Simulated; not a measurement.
# Si3N4: one candidate of a structure search, part 2 of 3

Where does this trial cell of Si3N4 go when cell and atoms are let free?

DFT PBE, scalar-relativistic, plane waves, PAW. Earlier steps stand in the parts before.

### Step 4. A loose first relaxation

input.yaml

```yaml
crystal:
  lattice:
    - [0.0, 4.17523004, 4.17523004]
    - [4.17523004, 0.0, 4.17523004]
    - [4.17523004, 4.17523004, 0.0]
  atoms:
    - { symbol: Si, position: [0.5, 0.0, 0.5] }
    - { symbol: Si, position: [0.5, 0.0, 0.0] }
    - { symbol: Si, position: [0.0, 0.0, 0.5] }
    - { symbol: Si, position: [0.0, 0.5, 0.0] }
    - { symbol: Si, position: [0.0, 0.5, 0.5] }
    - { symbol: Si, position: [0.5, 0.5, 0.0] }
    - { symbol: "N", position: [0.857569, 0.427293, 0.857569] }
    - { symbol: "N", position: [0.142431, 0.142431, 0.142431] }
    - { symbol: "N", position: [0.857569, 0.857569, 0.857569] }
    - { symbol: "N", position: [0.572707, 0.142431, 0.142431] }
    - { symbol: "N", position: [0.857569, 0.857569, 0.427293] }
    - { symbol: "N", position: [0.427293, 0.857569, 0.857569] }
    - { symbol: "N", position: [0.142431, 0.142431, 0.572707] }
    - { symbol: "N", position: [0.142431, 0.572707, 0.142431] }
basis:
  ecutwfc: 420
kpoints:
  mp_grid: { grid: [4, 4, 4] }
hamiltonian:
  xc: pbe
scf:
  occupations: { method: gaussian, width: 0.1 }
  lower_state_search: "off"
output:
  forces: true
  stress: true
  eigenvalues: true
relax:
  adjacent_minimum: "off"
  f_tol: 0.04
  max_steps: 70
  cell: { stress_tol: 0.4 }
```

The run is started by

```bash
> dft run input.yaml --threads 1 --pin off --max-ram 2560MiB --backend cpu --events-out ev --progress --plain --runs-dir out
```

Log:

```text
Warning: RAYON_NUM_THREADS=1 ignored (pool sized by the plan → 1); use --threads N
Engine: dft, x86_64-unknown-linux-gnu
Pseudopotentials: kind: paw
Pseudopotential: Si, paw, valence charge 4, recommended cutoff 420 eV (normal), Si.paw
Pseudopotential: N, paw, valence charge 5, recommended cutoff 420 eV (normal), N.paw
Functional definition: PBE
  parameter kappa = 0.804
  parameter beta = 0.06672455060314922
  exchange = pbe_x(kappa = kappa, mu = beta*pi^2/3)
  correlation = pbe_c(beta = beta)
Crystal: 14 atoms, lattice volume = 145.570 Å³
Basis set: ecut = 420 eV, 2741 PW (Γ), exchange–correlation on 80×80×80 points (8 copies of the dense FFT grid, shifted against one another)
Bands: 46, of which v1, the nominal top of the filled ones, is band 32 counted from 1 (31 counted from 0)
Symmetry: 48 space group operations
Space group: Fm-3m (ITA 225), of the structure as read, at distance tolerance 5.3e-5 Å
k-points: 8 of 64
Non-local potential: Si, projectors of the file, l = 0: 2, l = 1: 2, l = 2: 2
Non-local potential: N, projectors of the file, l = 0: 2, l = 1: 2, l = 2: 1
PAW form: soft (Blöchl's): semilocal exchange-correlation on the pseudo side does not see the compensation charge
PAW one-centre angular grid: Si, 110 points (default); XC on 64 Gauss nodes
PAW one-centre angular grid: N, 110 points (default); XC on 64 Gauss nodes
Initial density: superposition of atomic densities (neutral atoms: chi_scale 0, normalization atom), corrected by the library's trained network
Initial wavefunctions: pseudopotential atomic-orbital guess
Functional: x = pbe(κ = 0.804, μ = 0.2195149727645171), c = pbe(β = 0.06672455060314922)
SCF iter   1: F=—  HF=-6880.782024 eV  |F-HF|=—  |Δ(HF+E_count)|=         —  Δρ=3.49e-2  dr2=2.87e0  ethr=1.77e-3  ⟨swp⟩=7.9  Hψ=1904  notcnv=0  defer=9
preconditioner: auto → Kerker (q_TF=auto, 2.379 Å⁻¹)  [metal: Δε(μ)=0.117 eV  Ē_g=11.686 eV  σ=0.100 eV  W_gap=0.49  n_scr=26 (ndim 8)  ℏωp=24.6 eV  f_vac=0.004  D(μ)=5.65/eV (n_scr^D=58)]
SCF iter   2: F=—  HF=-6880.376006 eV  |F-HF|=—  |Δ(HF+E_count)|=   4.06e-1  Δρ=1.36e-2  dr2=6.81e-1  ethr=1.77e-3  ⟨swp⟩=2.0  Hψ=488  notcnv=0  defer=33
preconditioner: auto → Resta (q_TF=auto, 2.379 Å⁻¹)  ε∞=5.4  [insulator: Δε(μ)=0.361 eV  Ē_g=11.799 eV  σ=0.100 eV  W_gap=0.54  n_scr=26 (ndim 8)  ℏωp=24.6 eV  f_vac=0.003  D(μ)=6.92/eV (n_scr^D=58)  ε∞_Penn≈5.4]
SCF iter   3: F=—  HF=-6880.239837 eV  |F-HF|=—  |Δ(HF+E_count)|=   1.36e-1  Δρ=3.09e-3  dr2=4.31e-2  ethr=1.06e-3  ⟨swp⟩=2.1  Hψ=438  notcnv=0  defer=45
SCF iter   4: F=—  HF=-6880.230687 eV  |F-HF|=—  |Δ(HF+E_count)|=   9.15e-3  Δρ=1.66e-3  dr2=5.71e-3  ethr=6.73e-5  ⟨swp⟩=2.8  Hψ=618  notcnv=0  defer=42
SCF iter   5: F=—  HF=-6880.230177 eV  |F-HF|=—  |Δ(HF+E_count)|=   5.10e-4  Δρ=5.61e-4  dr2=8.62e-4  ethr=8.92e-6  ⟨swp⟩=2.8  Hψ=532  notcnv=0  defer=42
SCF iter   6: F=—  HF=-6880.230034 eV  |F-HF|=—  |Δ(HF+E_count)|=   1.43e-4  Δρ=8.41e-5  dr2=2.44e-5  ethr=1.35e-6  ⟨swp⟩=1.8  Hψ=323  notcnv=0  defer=42
SCF iter   7: F=—  HF=-6880.230447 eV  |F-HF|=—  |Δ(HF+E_count)|=   4.13e-4  Δρ=1.56e-5  dr2=9.42e-7  ethr=3.81e-8  ⟨swp⟩=2.2  Hψ=439  notcnv=0  defer=42
SCF iter   8: F=-6880.230447 eV  HF=-6880.230447 eV  |F-HF|=2.05e-8  |Δ(HF+E_count)|=   2.17e-8  Δρ=4.27e-6  dr2=3.82e-8  ethr=1.56e-10  ⟨swp⟩=14.4  Hψ=1974  notcnv=0
SCF 1 converged in 8 iterations: F = -6880.230447 eV  dr2 = 3.82e-8
relax step   1: F+E_penalty+E_count = -6880.23044675 eV  Δ(F+E_penalty+E_count) = +0.000e0 eV  max|allowed force component| = 5.936e-2 eV/Å  Δτ_max = 0.0000 Å  P = +24.267 GPa  Ω = 145.570 Å³  (8 SCF iters, dr2 threshold 1.00e-7 eV, accepted)
Crystal: 14 atoms, lattice volume = 153.677 Å³
Basis set: ecut = 420 eV, 2975 PW (Γ), exchange–correlation on 80×80×80 points (8 copies of the dense FFT grid, shifted against one another)
Initial density: handed on by an earlier stage of this run
Initial wavefunctions: those handed on with the density
iter 1 solved again at ethr=8.93e-4 eV; its pass at ethr=3.10e-3 eV (dr2=5.72e-1 eV) is discarded
SCF iter   1: F=—  HF=-6881.216086 eV  |F-HF|=—  |Δ(HF+E_count)|=         —  Δρ=1.63e-2  dr2=5.73e-1  ethr=8.93e-4  ⟨swp⟩=1.9  Hψ=1719  notcnv=0
preconditioner: auto → Resta (q_TF=auto, 2.358 Å⁻¹)  ε∞=5.4  [insulator: Δε(μ)=0.377 eV  Ē_g=11.455 eV  σ=0.100 eV  W_gap=0.58  n_scr=26 (ndim 8)  ℏωp=24.0 eV  f_vac=0.003  D(μ)=7.51/eV (n_scr^D=64)  ε∞_Penn≈5.4]
SCF iter   2: F=—  HF=-6881.114647 eV  |F-HF|=—  |Δ(HF+E_count)|=   1.01e-1  Δρ=6.45e-3  dr2=8.87e-2  ethr=8.93e-4  ⟨swp⟩=2.0  Hψ=464  notcnv=0
SCF iter   3: F=—  HF=-6881.095791 eV  |F-HF|=—  |Δ(HF+E_count)|=   1.89e-2  Δρ=1.44e-3  dr2=3.36e-3  ethr=1.39e-4  ⟨swp⟩=2.6  Hψ=595  notcnv=0
SCF iter   4: F=—  HF=-6881.095593 eV  |F-HF|=—  |Δ(HF+E_count)|=   1.98e-4  Δρ=3.78e-4  dr2=1.77e-4  ethr=5.24e-6  ⟨swp⟩=2.5  Hψ=586  notcnv=0
SCF iter   5: F=—  HF=-6881.096006 eV  |F-HF|=—  |Δ(HF+E_count)|=   4.12e-4  Δρ=9.58e-5  dr2=2.25e-5  ethr=2.76e-7  ⟨swp⟩=2.4  Hψ=566  notcnv=0
SCF iter   6: F=-6881.096014 eV  HF=-6881.096013 eV  |F-HF|=6.92e-7  |Δ(HF+E_count)|=   7.17e-6  Δρ=1.64e-5  dr2=5.79e-7  ethr=2.19e-9  ⟨swp⟩=7.8  Hψ=1982  notcnv=0
SCF 2 converged in 6 iterations: F = -6881.096014 eV  dr2 = 5.79e-7
relax step   2: F+E_penalty+E_count = -6881.09601352 eV  Δ(F+E_penalty+E_count) = -8.656e-1 eV  max|allowed force component| = 1.012e-1 eV/Å  Δτ_max = 0.0266 Å  P = +11.730 GPa  Ω = 153.677 Å³  energy of the carried Pulay correction = -2.383e-2 eV  (6 SCF iters, dr2 threshold 1.40e-6 eV, accepted)
Crystal: 14 atoms, lattice volume = 161.289 Å³
Basis set: ecut = 420 eV, 3143 PW (Γ), exchange–correlation on 80×80×80 points (8 copies of the dense FFT grid, shifted against one another)
iter 1 solved again at ethr=7.48e-4 eV; its pass at ethr=3.10e-3 eV (dr2=4.79e-1 eV) is discarded
SCF iter   1: F=—  HF=-6881.479393 eV  |F-HF|=—  |Δ(HF+E_count)|=         —  Δρ=1.45e-2  dr2=4.74e-1  ethr=7.48e-4  ⟨swp⟩=1.9  Hψ=1654  notcnv=0
preconditioner: auto → Resta (q_TF=auto, 2.339 Å⁻¹)  ε∞=5.4  [insulator: Δε(μ)=0.338 eV  Ē_g=11.120 eV  σ=0.100 eV  W_gap=0.58  n_scr=26 (ndim 8)  ℏωp=23.4 eV  f_vac=0.003  D(μ)=7.77/eV (n_scr^D=64)  ε∞_Penn≈5.4]
SCF iter   2: F=—  HF=-6881.395801 eV  |F-HF|=—  |Δ(HF+E_count)|=   8.36e-2  Δρ=5.73e-3  dr2=7.45e-2  ethr=7.40e-4  ⟨swp⟩=2.0  Hψ=443  notcnv=0
SCF iter   3: F=—  HF=-6881.379049 eV  |F-HF|=—  |Δ(HF+E_count)|=   1.68e-2  Δρ=1.19e-3  dr2=2.56e-3  ethr=1.16e-4  ⟨swp⟩=2.8  Hψ=598  notcnv=0
SCF iter   4: F=—  HF=-6881.378850 eV  |F-HF|=—  |Δ(HF+E_count)|=   1.99e-4  Δρ=2.21e-4  dr2=9.39e-5  ethr=4.00e-6  ⟨swp⟩=2.5  Hψ=607  notcnv=0
SCF iter   5: F=—  HF=-6881.379160 eV  |F-HF|=—  |Δ(HF+E_count)|=   3.10e-4  Δρ=5.17e-5  dr2=7.29e-6  ethr=1.47e-7  ⟨swp⟩=2.2  Hψ=562  notcnv=0
SCF iter   6: F=-6881.379170 eV  HF=-6881.379169 eV  |F-HF|=4.44e-7  |Δ(HF+E_count)|=   9.47e-6  Δρ=1.14e-5  dr2=2.52e-7  ethr=2.19e-9  ⟨swp⟩=9.4  Hψ=1775  notcnv=0
SCF 3 converged in 6 iterations: F = -6881.379170 eV  dr2 = 2.52e-7
relax step   3: F+E_penalty+E_count = -6881.37916954 eV  Δ(F+E_penalty+E_count) = -2.832e-1 eV  max|allowed force component| = 7.728e-2 eV/Å  Δτ_max = 0.0091 Å  P = +1.942 GPa  Ω = 161.289 Å³  energy of the carried Pulay correction = -4.506e-2 eV  (6 SCF iters, dr2 threshold 1.40e-6 eV, accepted)
[... 11 lines left out ...]
relax step   4: F+E_penalty+E_count = -6881.38641353 eV  Δ(F+E_penalty+E_count) = -7.244e-3 eV  max|allowed force component| = 3.477e-2 eV/Å  Δτ_max = 0.0087 Å  P = -0.067 GPa  Ω = 162.793 Å³  energy of the carried Pulay correction = -4.913e-2 eV  (6 SCF iters, dr2 threshold 1.40e-6 eV, accepted)
[... 12 lines left out ...]
relax step   5: F+E_penalty+E_count = -6881.47574726 eV  Δ(F+E_penalty+E_count) = -8.933e-2 eV  max|allowed force component| = 3.571e-2 eV/Å  Δτ_max = 0.0000 Å  P = +0.751 GPa  Ω = 162.793 Å³  stress off target by 7.51e-1 GPa  SCF on the basis re-selected at this cell (its energy is not comparable with the rows above)  (6 SCF iters)
[... 13 lines left out ...]
relax step   6: F+E_penalty+E_count = -6881.47649507 eV  Δ(F+E_penalty+E_count) = -7.478e-4 eV  max|allowed force component| = 1.052e-3 eV/Å  Δτ_max = 0.0046 Å  P = +0.029 GPa  Ω = 163.611 Å³  energy of the carried Pulay correction = -2.388e-3 eV  (6 SCF iters, dr2 threshold 1.40e-6 eV, accepted)
iter 1 solved again at ethr=3.26e-8 eV; its pass at ethr=3.10e-3 eV (dr2=2.09e-5 eV) is discarded
SCF iter   1: F=—  HF=-6881.477828 eV  |F-HF|=—  |Δ(HF+E_count)|=         —  Δρ=1.86e-5  dr2=8.24e-8  ethr=3.26e-8  ⟨swp⟩=4.4  Hψ=3106  notcnv=0
preconditioner: auto → Resta (q_TF=auto, 2.333 Å⁻¹)  ε∞=5.4  [insulator: Δε(μ)=0.291 eV  Ē_g=11.110 eV  σ=0.100 eV  W_gap=0.55  n_scr=26 (ndim 8)  ℏωp=23.2 eV  f_vac=0.002  D(μ)=8.23/eV (n_scr^D=64)  ε∞_Penn≈5.4]
SCF iter   2: F=—  HF=-6881.478076 eV  |F-HF|=—  |Δ(HF+E_count)|=   2.48e-4  Δρ=9.70e-6  dr2=2.02e-8  ethr=1.29e-10  ⟨swp⟩=2.5  Hψ=652  notcnv=0
iter 3 did not close the SCF: its close was put off for the readings that it lacked (scf_convergence_deferred on its scf_iter line)
SCF iter   3: F=-6881.478076 eV  HF=-6881.478076 eV  |F-HF|=1.82e-10  |Δ(HF+E_count)|=   7.25e-8  Δρ=9.25e-7  dr2=8.28e-10  ethr=3.15e-11  ⟨swp⟩=2.0  Hψ=618  notcnv=0
iter 4 did not close the SCF: its close was put off for the readings that it lacked (scf_convergence_deferred on its scf_iter line)
SCF iter   4: F=-6881.478076 eV  HF=-6881.478076 eV  |F-HF|=8.73e-11  |Δ(HF+E_count)|=  4.71e-10  Δρ=2.29e-7  dr2=7.87e-11  ethr=1.29e-12  ⟨swp⟩=2.2  Hψ=581  notcnv=0
iter 5 did not close the SCF: its close was put off for the readings that it lacked (scf_convergence_deferred on its scf_iter line)
SCF iter   5: F=-6881.478076 eV  HF=-6881.478076 eV  |F-HF|=2.27e-11  |Δ(HF+E_count)|=  8.82e-11  Δρ=9.67e-8  dr2=1.76e-11  ethr=1.00e-12  ⟨swp⟩=2.0  Hψ=369  notcnv=0
iter 6 did not close the SCF: its close was put off for the readings that it lacked (scf_convergence_deferred on its scf_iter line)
SCF iter   6: F=-6881.478076 eV  HF=-6881.478076 eV  |F-HF|=3.64e-12  |Δ(HF+E_count)|=  2.46e-11  Δρ=2.01e-8  dr2=1.28e-12  ethr=1.00e-12  ⟨swp⟩=1.2  Hψ=363  notcnv=0
SCF iter   7: F=-6881.478076 eV  HF=-6881.478076 eV  |F-HF|=2.73e-12  |Δ(HF+E_count)|=  4.55e-12  Δρ=3.31e-9  dr2=1.39e-14  ethr=1.00e-12  ⟨swp⟩=5.6  Hψ=984  notcnv=0
SCF 7 converged in 7 iterations: F = -6881.478076 eV  dr2 = 1.39e-14
relax step   7: F+E_penalty+E_count = -6881.47807617 eV  Δ(F+E_penalty+E_count) = -1.581e-3 eV  max|allowed force component| = 1.061e-3 eV/Å  Δτ_max = 0.0000 Å  P = +0.037 GPa  Ω = 163.611 Å³  stress off target by 3.69e-2 GPa  SCF on the basis re-selected at this cell (its energy is not comparable with the rows above)  (7 SCF iters)
basis re-selected at this cell: Δ(F+E_penalty+E_count) = -1.581e-3 eV, ΔP = +0.007 GPa vs the last step (what re-selecting the basis moved, of the pressure what is left beyond the Pulay correction that the steps carried, after the strain that the cell walked since its last selection, with what the two solves' SCF thresholds leave and, on support functions, any second-order correction that the steps lacked; it is no measure of the basis error at this ecutwfc). This SCF's stress stands 3.69e-2 GPa from its target on what of the cell is left free (relax.cell.stress_tol is 4.00e-1 GPa) and its largest allowed force component is 1.06e-3 eV/Å (relax.f_tol is 4.00e-2 eV/Å): within both
SCF converged after 7 iterations
Free energy (F): -6881.478076 eV
Harris-Foulkes:  -6881.478076 eV  (|F-HF|=2.73e-12)
Internal energy: -6881.436931 eV  (E = F + TS)
E sigma→0 (E₀):  -6881.457504 eV
Entropy (-TS):   -0.041145 eV (-2.939 meV/atom)
Fermi energy:    7.881984 eV
--- Per-component energies (eV) ---
  E_band       = 16.736874
  E_kinetic    = 1319.434859
  E_local      = -2502.216011  (includes V_loc(G=0)·N_el)
  E_nonlocal   = 509.582014
  E_hartree    = 876.989222
  E_xc         = -814.937509
  E_vxc        = -896.588968  (∫ρ·V_xc dr)
  E_paw        = -4094.056516  (= ΣΔE_a)
  E_vpaw       = -167.454274  (= ΣTr[D̂ρ^β])
  E_aug_tail   = 0.000807  (compensation charges beyond the density's cutoff)
  E_ewald      = -2176.233797
  E_smearing   = -0.041145  (= −TS)
  E_closure    = -0.000000  (closes the sum)
  Σ components = -6881.478076   (vs F -6881.478076, Δ=0.00e0)
--- Forces (eV/Å), atoms counted from 1 ---
  atom   1  Si    -0.00000000    -0.00000000     0.00000000
  atom   2  Si     0.00000000     0.00000000    -0.00000000
  atom   3  Si    -0.00000000    -0.00000000    -0.00000000
  atom   4  Si    -0.00000000    -0.00000000    -0.00000000
  atom   5  Si    -0.00000000     0.00000000     0.00000000
  atom   6  Si    -0.00000000     0.00000000    -0.00000000
  atom   7  N     -0.00106147     0.00106147    -0.00106147
  atom   8  N     -0.00106147    -0.00106147    -0.00106147
  atom   9  N      0.00106147     0.00106147     0.00106147
  atom  10  N     -0.00106147     0.00106147     0.00106147
  atom  11  N     -0.00106147    -0.00106147     0.00106147
  atom  12  N      0.00106147    -0.00106147    -0.00106147
  atom  13  N      0.00106147     0.00106147    -0.00106147
  atom  14  N      0.00106147    -0.00106147     0.00106147
  max |Σ_I F_I| component: 5.66e-17 eV/Å
--- Stress (GPa, compression-positive) ---
        0.036885       0.000000      -0.000000
       -0.000000       0.036885       0.000000
       -0.000000       0.000000       0.036885
  P = ⅓ Tr σ = 0.0369 GPa (0.369 kbar)
--- Band table (eV; the first three rows and the last of 8) ---
  k-point 0: bands = ["-10.9358", "-8.3262", "-7.7918", "-7.7918", "-7.7918", "-7.6784", "-7.6784", "-7.6784", "-1.9631", "-1.9631", "0.0928", "0.0928", "0.0928", "0.7987", "0.7987", "0.7987", "1.5103", "1.9224", "1.9224", "1.9224", "3.5240", "3.5240", "5.2892", "5.2892", "5.2892", "5.5064", "5.6501", "6.5041", "6.5041", "6.5041", "6.9868", "6.9868", "6.9868", "9.1911", "9.1911", "9.1911", "12.1126", "12.1126", "12.1126", "12.3005", "12.3005", "12.3005", "13.0369", "13.0369", "14.8102", "14.8102"]
  k-point 1: bands = ["-10.7152", "-9.1324", "-7.9739", "-7.9739", "-7.8535", "-7.4941", "-7.4941", "-6.9815", "-1.8020", "-1.8020", "-0.0575", "-0.0575", "0.0462", "0.5944", "0.5944", "0.6123", "1.9575", "1.9738", "2.3365", "2.3365", "3.3327", "3.3327", "4.6805", "5.0524", "5.0524", "5.1335", "5.9960", "6.6091", "6.6091", "6.8503", "7.2178", "7.2178", "7.5533", "8.6997", "9.0051", "9.0051", "10.9109", "11.1514", "11.1514", "12.3650", "12.3650", "12.3982", "13.1598", "13.1598", "14.7681", "14.7681"]
  k-point 2: bands = ["-10.1491", "-10.0046", "-8.0653", "-8.0653", "-7.8629", "-7.4020", "-7.4020", "-6.6145", "-1.1760", "-1.1760", "-1.1257", "-1.1257", "0.0969", "0.3369", "1.5613", "1.5613", "1.7907", "1.7907", "2.0291", "2.9748", "3.3279", "3.4189", "3.4189", "4.7925", "4.7925", "4.9806", "6.6077", "6.8355", "6.8355", "7.3467", "7.3737", "7.3737", "8.4560", "8.5585", "8.6131", "8.7210", "8.7210", "10.5882", "10.5882", "12.5682", "12.5682", "12.6922", "12.8178", "12.8178", "15.1335", "15.8037"]
  k-point 7: bands = ["-9.8685", "-9.8685", "-9.0415", "-8.4210", "-7.5577", "-7.5577", "-6.9008", "-6.1379", "-1.4070", "-1.4048", "-1.1658", "-1.1658", "0.3040", "0.3040", "1.4327", "1.6003", "2.1033", "2.1033", "2.3244", "2.8518", "3.5321", "3.5321", "3.8225", "3.8225", "4.5982", "4.8687", "5.5856", "6.1098", "6.7024", "7.4511", "7.4511", "8.3532", "8.5881", "8.7412", "9.4325", "9.4325", "9.9647", "9.9647", "10.4461", "10.7526", "10.8378", "11.7523", "13.4017", "13.4017", "15.9215", "15.9215"]
--- Relaxed structure (5 steps of the walk, 5 accepted, 2 SCFs on fresh bases) ---
  F+E_penalty+E_count = -6881.47807617 eV   max|allowed force component| = 1.061e-3 eV/Å   (the final SCF, on the basis selected at the relaxed cell)
  cell:  # Å, volume = 163.6112 Å³
    - [-1.159197129528601e-33, 4.341045791631816, 4.341045791631816]
    - [4.341045791631816, -1.7897494345097218e-33, 4.341045791631816]
    - [4.341045791631816, 4.341045791631816, -9.362746110445646e-34]
  atoms:
    - { symbol: Si, position: [0.5, 0.0, 0.5] }
    - { symbol: Si, position: [0.5, 0.0, 0.0] }
    - { symbol: Si, position: [-2.225784301563223e-20, -2.225784301563223e-20, 0.5] }
    - { symbol: Si, position: [0.0, 0.5, 0.0] }
    - { symbol: Si, position: [0.0, 0.5, 0.5] }
    - { symbol: Si, position: [0.5, 0.5, 0.0] }
    - { symbol: N, position: [0.8553847271237335, 0.43384581862879934, 0.8553847271237336] }
    - { symbol: N, position: [0.1446152728762666, 0.1446152728762666, 0.1446152728762666] }
    - { symbol: N, position: [0.8553847271237334, 0.8553847271237334, 0.8553847271237334] }
    - { symbol: N, position: [0.5661541813712, 0.1446152728762666, 0.14461527287626658] }
    - { symbol: N, position: [0.8553847271237335, 0.8553847271237335, 0.43384581862879934] }
    - { symbol: N, position: [0.43384581862879934, 0.8553847271237335, 0.8553847271237336] }
    - { symbol: N, position: [0.1446152728762666, 0.1446152728762666, 0.5661541813712] }
    - { symbol: N, position: [0.1446152728762666, 0.5661541813712, 0.14461527287626658] }
```

Run time: 26 s. Hardware: 1 thread of Intel Xeon Platinum 8259CL at 2.50GHz (Skylake/Cascade Lake), shared host; peak memory 0.49 GiB.

The steps of the relaxation:

```csv
step,energy from step 1 (eV/cell),largest force component (eV/Å),pressure (GPa),volume (Å³)
1,0.0000,0.0594,24.27,145.57
2,-0.8656,0.1012,11.73,153.68
3,-1.1487,0.0773,1.94,161.29
4,-1.1560,0.0348,-0.07,162.79
5,-1.2453,0.0357,0.75,162.79
6,-1.2460,0.0011,0.03,163.61
7,-1.2476,0.0011,0.04,163.61
```

Step 1 is the start. Steps 5, 7 each repeat the geometry before them on a plane-wave basis chosen anew, so the energy can jump there without any move.

|  | before | after | change |
| --- | --- | --- | --- |
| a (Å) | 5.905 | 6.139 | +4.0 % |
| b (Å) | 5.905 | 6.139 | +4.0 % |
| c (Å) | 5.905 | 6.139 | +4.0 % |
| volume (Å³/atom) | 10.40 | 11.69 | +12.4 % |
| shortest distance (Å) | 1.740 | 1.803 | +3.6 % |
| space group (0.01 Å) | Fm-3m | Fm-3m | same |

The run keeps the 48 symmetry operations of the start, so it could not have lowered the symmetry.

### Step 5. Spin check on a coarse mesh

input.yaml

```yaml
crystal:
  lattice:
    - [0.0, 4.3410457916, 4.3410457916]
    - [4.3410457916, 0.0, 4.3410457916]
    - [4.3410457916, 4.3410457916, 0.0]
  atoms:
    - { symbol: Si, position: [0.5, 0.0, 0.5] }
    - { symbol: Si, position: [0.5, 0.0, 0.0] }
    - { symbol: Si, position: [0.0, 0.0, 0.5] }
    - { symbol: Si, position: [0.0, 0.5, 0.0] }
    - { symbol: Si, position: [0.0, 0.5, 0.5] }
    - { symbol: Si, position: [0.5, 0.5, 0.0] }
    - { symbol: "N", position: [0.8553847271, 0.4338458186, 0.8553847271], spin: 1.0 }
    - { symbol: "N", position: [0.1446152729, 0.1446152729, 0.1446152729], spin: 1.0 }
    - { symbol: "N", position: [0.8553847271, 0.8553847271, 0.8553847271], spin: 1.0 }
    - { symbol: "N", position: [0.5661541814, 0.1446152729, 0.1446152729], spin: 1.0 }
    - { symbol: "N", position: [0.8553847271, 0.8553847271, 0.4338458186], spin: 1.0 }
    - { symbol: "N", position: [0.4338458186, 0.8553847271, 0.8553847271], spin: 1.0 }
    - { symbol: "N", position: [0.1446152729, 0.1446152729, 0.5661541814], spin: 1.0 }
    - { symbol: "N", position: [0.1446152729, 0.5661541814, 0.1446152729], spin: 1.0 }
basis:
  ecutwfc: 420
kpoints:
  mp_grid: { grid: [4, 4, 4] }
hamiltonian:
  xc: pbe
scf:
  occupations: { method: gaussian, width: 0.1 }
  lower_state_search: "off"
output:
  forces: true
  stress: true
  eigenvalues: true
  populations: true
magnetization:
  spin_polarized: true
```

The run is started by

```bash
> dft run input.yaml --threads 1 --pin off --max-ram 2560MiB --backend cpu --events-out ev --progress --plain --runs-dir out
```

Log (excerpt; [...] marks lines left out):

```text
[...]
SCF converged after 20 iterations
Magnetization: -0.0001 μB (31.9999 up, 32.0001 down)
Absolute magnetization: 0.0001 μB (∫|ρ↑−ρ↓|, with the PAW one-centre terms)
Spin contamination: 0.0000 ħ² per cell (⟨S²⟩ above its minimum at these occupations)
[...]
Free energy (F): -6881.478076 eV
[...]
E sigma→0 (E₀):  -6881.457504 eV
Entropy (-TS):   -0.041145 eV (-2.939 meV/atom)
Fermi energy:    7.881983 eV
[...]
     1     Si      2.8203    -0.0000
     2     Si      2.8203    -0.0000
     3     Si      2.8203    -0.0000
     4     Si      2.8203    -0.0000
     5     Si      2.8203    -0.0000
     6      N      5.7504    -0.0000
     7      N      5.7504    -0.0000
     8      N      5.7504    -0.0000
     9      N      5.7504    -0.0000
    10      N      5.7504    -0.0000
    11      N      5.7504    -0.0000
    12      N      5.7504    -0.0000
    13      N      5.7504    -0.0000
  spilling = 0.016794 (of n_electrons = 64.000000)
```

It took 18 s on 1 thread of Intel Xeon Platinum 8259CL at 2.50GHz (Skylake/Cascade Lake), shared host; peak memory 0.54 GiB.

By site:

```tsv
atom	Löwdin electrons
Si1	2.82
Si2	2.82
Si3	2.82
Si4	2.82
Si5	2.82
Si6	2.82
N7	5.75
N8	5.75
N9	5.75
N10	5.75
N11	5.75
N12	5.75
N13	5.75
N14	5.75
```

The Löwdin counts miss 1.08 of the 64 electrons, which the atomic orbitals do not span, so they are no charges.

The same cell is solved with trial moments on N. The largest site moment that stays is 0.00 μB and the cell's total 0.00 μB. The workflow keeps spin only above 0.25 μB on a site, so the next run goes without spin.

[end of part 2 of 3]
